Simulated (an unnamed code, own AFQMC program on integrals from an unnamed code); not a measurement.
# The tin atom (triplet): quantum Monte Carlo beside coupled cluster, def2-TZVPP, part 2 of 2

unnamed code, Gaussian basis, and an in-house AFQMC program on its integrals; all values are calculated; def2-TZVPP, frozen cores. Earlier steps stand in the parts before.

### 11 Full CI (quintet)

File in.yaml:

```yaml
crystal:
  periodic: [false, false, false]
  atoms:
    - {symbol: Sn, position_ang: [0.000000, 0.000000, 0.000000]}
basis:
  gaussian: {orbitals: def2-TZVPP}
magnetization: {spin_polarized: false, initial_magnetization: 4}
correlation: {method: fci, electrons: outside_noble_gas}
```

Command:

```sh
$ dft run in.yaml --threads 1 --pin off --events-out ev --progress --plain --max-ram 24576MiB --backend cuda --devices 0, --max-vram 18GiB
```

The log of the run:

```text
Functional definition: HF
  name "HF"
  cite "Fock, Z. Phys. 61, 126 (1930) doi:10.1007/BF01340294"
  parent pbe
  exchange = exact_x
  correlation = 0
471 factors; integrals over basis functions are off by at most 3.0e-8 eV
mean field evaluation 1: about -5801.0226 eV, gradient 8.8e0 eV
mean field evaluation 2: about -5801.0226 eV, gradient 8.8e0 eV
mean field evaluation 4: about -5802.2163 eV, gradient 7.3e-1 eV
mean field evaluation 8: about -5802.2175 eV, gradient 4.1e-5 eV
mean field -5802.21754137 eV, -213.2275617610 hartree, gradient 4.7e-7 eV, S^2 6.000000; 0 other end points of the search recorded, 0 dependent functions left out
mean field evaluation 16: about -5802.1386 eV, gradient 3.5e0 eV
9 core orbitals not correlated: weight in the atoms' cores, before any rotation towards them, 1.000 or more for the frozen orbitals, at most 0.000 for the correlated occupied ones
reference -5802.21754137 eV, -213.2275617610 hartree; 4, 0 occupied and 37, 41 virtual orbitals, 471 factors
state -5802.80054130 eV, -213.2489866134 hartree
Total energy: -5802.80054130 eV, -213.2489866134 hartree
```

It took 12 s on 1 × NVIDIA H100 80GB HBM3 with 1 thread of AMD EPYC 7R13 (Zen 3), shared host; peak host memory 0.79 GiB.

From the report: 12,886 determinants, symmetry Au.

### 12 CCSDT(Q) on UHF

File in.yaml:

```yaml
crystal:
  periodic: [false, false, false]
  atoms:
    - {symbol: Sn, position_ang: [0.000000, 0.000000, 0.000000]}
basis:
  gaussian: {orbitals: def2-TZVPP}
magnetization: {spin_polarized: true, initial_magnetization: 2}
correlation: {method: ccsdt_q, electrons: outside_noble_gas}
```

The command is unchanged.

The log of the run, shortened:

```text
Functional definition: HF
  name "HF"
  cite "Fock, Z. Phys. 61, 126 (1930) doi:10.1007/BF01340294"
  parent pbe
[...]
471 factors; integrals over basis functions are off by at most 3.0e-8 eV
[...]
mean field -5805.27487323 eV, -213.3399166347 hartree, gradient 2.8e-6 eV, S^2 2.011832; 4 other end points of the search recorded, 0 dependent functions left out
9 core orbitals not correlated: weight in the atoms' cores, before any rotation towards them, 1.000 or more for the frozen orbitals, at most 0.000 for the correlated occupied ones
reference -5805.27487323 eV, -213.3399166347 hartree; 3, 1 occupied and 38, 40 virtual orbitals, 471 factors
second order -1.17020651 eV of doubles, -0.00000000 eV of singles
cycle   1  -1.41827875 eV  change   -2.5e-1 eV  update   5.1e-2
[...]
cycle  11  -1.57675922 eV  change   -1.2e-8 eV  update   1.6e-7
perturbative correction -0.00082436 eV, -0.0000302946 hartree
Total energy: -5806.85245682 eV, -213.3978917620 hartree
```

It took 3.9 s on 1 × NVIDIA H100 80GB HBM3 with 1 thread of AMD EPYC 7R13 (Zen 3), shared host; peak host memory 0.85 GiB.

From the report: ⟨S²⟩ of the determinant 2.012 (pure triplet: 2.00); correlation -1.5776 eV; T1 0.009; largest double amplitude 0.09.

### 13 Phaseless AFQMC, CISD trial on UHF

It reads the integrals that the CCSD(T) run on this determinant wrote.

Command:

```sh
$ afqmc ham --method phaseless --trial cisd --walkers 4000 --populations 20 --least-time 60 --time-step 0.005 --steps-per-block 50 --equilibration-blocks 28 --max-blocks 4000 --target-error 7e-05 --factor-cut 1e-05 --start spin_pure --seed 7526 --release-times 0.24,0.5,1,1.5 --release-step 0.02 --release-every 3 --taylor-order 6
```

The log of the run:

```text
orbitals 41  electrons 3 1  factors 303 of 315
reference energy -213.33991659 Eh
CCSD correlation -0.05596279 Eh in 9 cycles, weight of the determinant in the CISD state 0.9457
energy of the start -213.395836 Eh
 block  time / (1/Eh)  mean weight  energy / Eh
     1     0.250  1.0000  -213.395911
     2     0.500  0.9999  -213.396109
     3     0.750  0.9999  -213.396379
     4     1.000  1.0000  -213.396629
     5     1.250  1.0000  -213.396820
     6     1.500  0.9999  -213.397002
     7     1.750  1.0000  -213.397161
     8     2.000  1.0000  -213.397260
     9     2.250  1.0000  -213.397340
    10     2.500  0.9999  -213.397378
    11     2.750  1.0000  -213.397479
    12     3.000  1.0000  -213.397563
    13     3.250  1.0000  -213.397566
    14     3.500  1.0001  -213.397529
    15     3.750  1.0001  -213.397625
    16     4.000  1.0000  -213.397683
    17     4.250  0.9999  -213.397815
    18     4.500  1.0000  -213.397873
    19     4.750  1.0000  -213.397830
    20     5.000  1.0000  -213.397849
    21     5.250  1.0000  -213.397806
    22     5.500  0.9999  -213.397753
    23     5.750  1.0000  -213.397802
    24     6.000  1.0000  -213.397716
    25     6.250  1.0000  -213.397624
    26     6.500  1.0000  -213.397700
    27     6.750  1.0001  -213.397710
    28     7.000  1.0000  -213.397782
    29     7.250  1.0000  -213.397828
    30     7.500  1.0000  -213.397819
    31     7.750  1.0001  -213.397760
    32     8.000  0.9999  -213.397717
    33     8.250  1.0000  -213.397735
    34     8.500  0.9999  -213.397662
    35     8.750  1.0001  -213.397684
    36     9.000  1.0000  -213.397667
    37     9.250  1.0000  -213.397720
    38     9.500  1.0000  -213.397644
    39     9.750  1.0001  -213.397661
    40    10.000  0.9999  -213.397590
    41    10.250  0.9999  -213.397725
    42    10.500  1.0000  -213.397752
    43    10.750  1.0001  -213.397574
    44    11.000  1.0001  -213.397623
    45    11.250  1.0000  -213.397624
    46    11.500  1.0001  -213.397693
    47    11.750  1.0000  -213.397774
    48    12.000  0.9999  -213.397680
    49    12.250  1.0002  -213.397750
    50    12.500  0.9999  -213.397804
    51    12.750  0.9999  -213.397881
    52    13.000  1.0000  -213.397885
    53    13.250  0.9999  -213.397898
    54    13.500  1.0001  -213.397905
    55    13.750  1.0000  -213.397954
    56    14.000  1.0000  -213.397936
    57    14.250  1.0001  -213.397847
    58    14.500  1.0001  -213.397714
    59    14.750  1.0000  -213.397808
    60    15.000  1.0001  -213.397748
    61    15.250  1.0000  -213.397676
    62    15.500  1.0000  -213.397732
    63    15.750  1.0002  -213.397758
    64    16.000  0.9999  -213.397769
    65    16.250  1.0000  -213.397711
    66    16.500  1.0000  -213.397825
    67    16.750  1.0000  -213.397754
    68    17.000  0.9999  -213.397858
    69    17.250  1.0000  -213.397911
    70    17.500  0.9999  -213.397728
    71    17.750  1.0001  -213.397694
    72    18.000  0.9999  -213.397749
    73    18.250  1.0000  -213.397762
    74    18.500  0.9997  -213.397662
    75    18.750  1.0000  -213.397612
    76    19.000  1.0001  -213.397731
    77    19.250  1.0001  -213.397632
    78    19.500  1.0001  -213.397638
error from the spread of 20 populations
released: time / (1/Eh)  energy / Eh  error  mean overlap
  0.24  -213.397756  0.000038  1.0004
  0.50  -213.397810  0.000022  1.0005
  1.00  -213.397843  0.000027  0.9997
  1.50  -213.397817  0.000054  0.9994
energy -213.397745 +/- 0.000025 Eh
```

Hardware: 1 × NVIDIA H100 80GB HBM3 with 2 threads of AMD EPYC 7R13 (Zen 3), shared host.

Energy -5806.8485 ± 0.0007 eV. Caveats: constraint bias not in the error.

### 14 Phaseless AFQMC, single-determinant trial on UHF

It reads the integrals that the CCSD(T) run on this determinant wrote.

Command:

```sh
$ afqmc ham --method phaseless --trial hf --walkers 4000 --populations 20 --least-time 40 --time-step 0.005 --steps-per-block 20 --equilibration-blocks 112 --max-blocks 4000 --target-error 0.00036 --factor-cut 1e-05 --start spin_pure --seed 4374 --taylor-order 6
```

The log of the run:

```text
orbitals 41  electrons 3 1  factors 303 of 315
reference energy -213.33991659 Eh
CCSD correlation -0.05596279 Eh in 9 cycles, weight of the determinant in the CISD state 0.9457
energy of the start -213.339984 Eh
 block  time / (1/Eh)  mean weight  energy / Eh
     1     0.100  1.0001  -213.346904
     2     0.200  1.0002  -213.352745
     3     0.300  1.0002  -213.357851
     4     0.400  1.0002  -213.362145
     5     0.500  1.0003  -213.365865
     6     0.600  1.0001  -213.368851
     7     0.700  1.0002  -213.371820
     8     0.800  1.0001  -213.374064
     9     0.900  1.0001  -213.375810
    10     1.000  0.9999  -213.377744
    13     1.300  1.0000  -213.382732
    19     1.900  1.0001  -213.388917
    25     2.500  1.0000  -213.392783
    31     3.100  1.0001  -213.394436
    37     3.700  0.9999  -213.393753
    43     4.300  1.0001  -213.395533
    49     4.900  1.0000  -213.397500
    55     5.500  1.0000  -213.397031
    61     6.100  1.0000  -213.397676
    67     6.700  1.0000  -213.397485
    73     7.300  1.0000  -213.397903
    79     7.900  0.9998  -213.398371
    85     8.500  0.9999  -213.398244
    91     9.100  1.0000  -213.395783
    97     9.700  1.0001  -213.396302
   103    10.300  1.0000  -213.396696
   109    10.900  0.9999  -213.396728
   115    11.500  1.0000  -213.396484
   121    12.100  1.0000  -213.397115
   127    12.700  1.0000  -213.396908
   133    13.300  1.0000  -213.396753
   139    13.900  0.9998  -213.396733
   145    14.500  1.0001  -213.397326
   151    15.100  1.0000  -213.397455
   157    15.700  1.0000  -213.397564
   163    16.300  1.0002  -213.398086
   169    16.900  1.0001  -213.396892
   175    17.500  1.0000  -213.396427
   181    18.100  1.0000  -213.396147
   187    18.700  1.0000  -213.395470
   193    19.300  1.0000  -213.396841
   199    19.900  0.9999  -213.397084
   205    20.500  0.9999  -213.397428
   211    21.100  0.9999  -213.397121
   217    21.700  1.0000  -213.395656
   223    22.300  1.0000  -213.395464
   229    22.900  0.9999  -213.395252
   235    23.500  1.0001  -213.394040
   241    24.100  0.9998  -213.394296
error from the spread of 20 populations
energy -213.396510 +/- 0.000355 Eh
```

Hardware: 1 × NVIDIA H100 80GB HBM3 with 2 threads of AMD EPYC 7R13 (Zen 3), shared host.

Energy -5806.8148 ± 0.0097 eV. Caveats: constraint bias not in the error.

### 15 Free-projection AFQMC, CISD trial on UHF

It reads the integrals that the CCSD(T) run on this determinant wrote.

Command:

```sh
$ afqmc ham --method free --trial cisd --walkers 4000 --time-step 0.03 --max-blocks 4000 --target-error 0.00014 --factor-cut 1e-05 --seed 8240 --times 0,0.3,0.6,1.2,1.8,2.4,3.6,4.8,6 --taylor-order 8
```

The log of the run:

```text
orbitals 41  electrons 3 1  factors 303 of 315
reference energy -213.33991659 Eh
CCSD correlation -0.05596279 Eh in 9 cycles, weight of the determinant in the CISD state 0.9457
repeat  energy at the last time / Eh  error
    10  -213.397911  0.000024
    20  -213.397904  0.000019
    30  -213.397906  0.000014
time / (1/Eh)  energy / Eh  error  mean overlap
  0.00  -213.395879  0.000001  1.0575
  0.30  -213.396745  0.000004  1.0575
  0.60  -213.397206  0.000007  1.0567
  1.20  -213.397610  0.000008  1.0568
  1.80  -213.397768  0.000006  1.0571
  2.40  -213.397831  0.000007  1.0579
  3.60  -213.397889  0.000009  1.0582
  4.80  -213.397910  0.000011  1.0564
  6.00  -213.397909  0.000014  1.0552
energy -213.397909 +/- 0.000014 Eh
```

Energy -5806.8529 ± 0.0004 eV. Caveats: remainder of the start not in the error.

### 16 AFQMC on the ladder

The full CI on restricted orbitals is not used as the yardstick for these unrestricted rows.

On the UHF determinant, counted from CCSDT(Q) (a yardstick, not exact):

| level | energy (eV) | from CCSDT(Q) (meV) | statistical error (meV) |
| --- | --- | --- | --- |
| HF | -5805.2749 | +1577.6 |  |
| MP2 | -5806.4451 | +407.4 |  |
| CCSD | -5806.7977 | +54.8 |  |
| CCSD(T) | -5806.8395 | +12.9 |  |
| CCSDT(Q) | -5806.8525 | 0.0 |  |
| Phaseless AFQMC, CISD trial, step 0.005, 4000 walkers | -5806.8485 | +4.0 | 0.7 |
| Phaseless AFQMC, single-determinant trial, step 0.005, 4000 walkers | -5806.8148 | +37.6 | 9.7 |
| Free-projection AFQMC, CISD trial, step 0.03, 4000 walkers | -5806.8529 | -0.5 | 0.4 |

The functionals' totals stand on their own zeros and serve differences with other points: PBE -5830.022 eV; r2SCAN -5832.234 eV; PBE0 -5830.276 eV; B3LYP -5832.147 eV; wB97M-V -5828.850 eV; B2PLYP -5822.584 eV.

### 17 Outcome

The summary covers parts 1 to 2.

```
                                                      quantity            value
                                  CCSD(T) on UHF from CCSDT(Q)        +12.9 meV
              Phaseless AFQMC, CISD trial on UHF from CCSDT(Q)   +4.0 ± 0.7 meV
Phaseless AFQMC, single-determinant trial on UHF from CCSDT(Q)  +37.6 ± 9.7 meV
        Free-projection AFQMC, CISD trial on UHF from CCSDT(Q)   -0.5 ± 0.4 meV
```

**Reading.** On UHF the phaseless walk with the CISD trial lies +4.0 meV from CCSDT(Q), 6 times its error bar. A single-determinant trial moves the result by +33.6 meV. Free projection has no constraint; at the last time it gives -0.5 ± 0.4 meV, and from a start that isn't spin pure other spins can mix in. Error bars are statistical and leave out the constraint, the time step and what remains of the start. Sn carries a core potential, and spin-orbit coupling is left out.
